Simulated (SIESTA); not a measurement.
**GaP under changes of volume**

One of the cells (20.641 Å³/atom); the others are scaled copies at fixed shape and fractional positions:

```
Ga P
1.0
     3.86716    0.00000    0.00000
    -1.93358    3.34906    0.00000
     0.00000    0.00000    6.37487
Ga P
2 2
Direct
  0.33333 0.66667 0.00005
  0.66667 0.33333 0.50005
  0.33333 0.66667 0.37395
  0.66667 0.33333 0.87395
```

Measurements of this composition are mostly on another form, of space group No. 216.

```yaml
Program: SIESTA 5.4.2
Functional: PBEsol
Potentials_or_basis: PseudoDojo 0.4 standard (PBEsol files)
Basis: DZP (energy shift 0.003 Ry; two zetas on semicore shells)
Grid_cutoff: 800 Ry
Energy_shift: 0.003 Ry
k_mesh: 8 × 8 × 4
Occupations: fermi-dirac, width 0.05 eV
Spin: no spin polarisation
```

| volume (Å³/atom) | energy over the lowest point (meV/atom) | pressure (GPa) | gap on the mesh (eV) | largest force (eV/Å) |
| --- | --- | --- | --- | --- |
| 19.022 | 20.68 | 6.1 | 1.30 | 0.031 |
| 19.427 | 8.01 | 3.9 | 1.34 | 0.024 |
| 19.831 | 0.73 | 1.9 | 1.33 | 0.016 |
| 20.641 | 0.00 | -1.5 | 1.23 | 0.001 |
| 21.046 | ? | ? | ? | ? |
| 21.450 | 14.67 | -4.2 | 1.13 | 0.012 |

Task: What does the run at 21.046 Å³/atom give?

Result: Energy over the lowest point 5.61 meV/atom; pressure -2.9 GPa; gap on the mesh 1.18 eV; largest force 0.007 eV/Å.

Worked out: A Birch-Murnaghan fit of order 3 (a polynomial in V^(-2/3)) to the other rows has its minimum at 20.26 Å³/atom with B0 = V·E''(V) = 84 GPa and B' = 4.6 at fixed shape and positions, which overstates the stiffness. It gives 5.63 meV/atom at 21.046 Å³/atom, against the run's 5.61, and -dE/dV = -2.9 GPa, against -2.9. 

Energies are extrapolated to zero smearing.

Caveats: the basis of atomic orbitals isn't converged, which shifts pressures, moduli and gaps.

A mesh can miss the band edges. Spin-orbit coupling on Ga is left out.

Timing: 6 timed runs behind this (PBEsol single point; inputs of 4 atoms) needed 2.3 to 2.5 min of wall time each (median 2.4 min), on one thread of Arm Neoverse V2. Launch command of the longest: `siesta GaP.fdf > GaP.out 2>&1`. The hosts were shared with other jobs, which can slow a run.
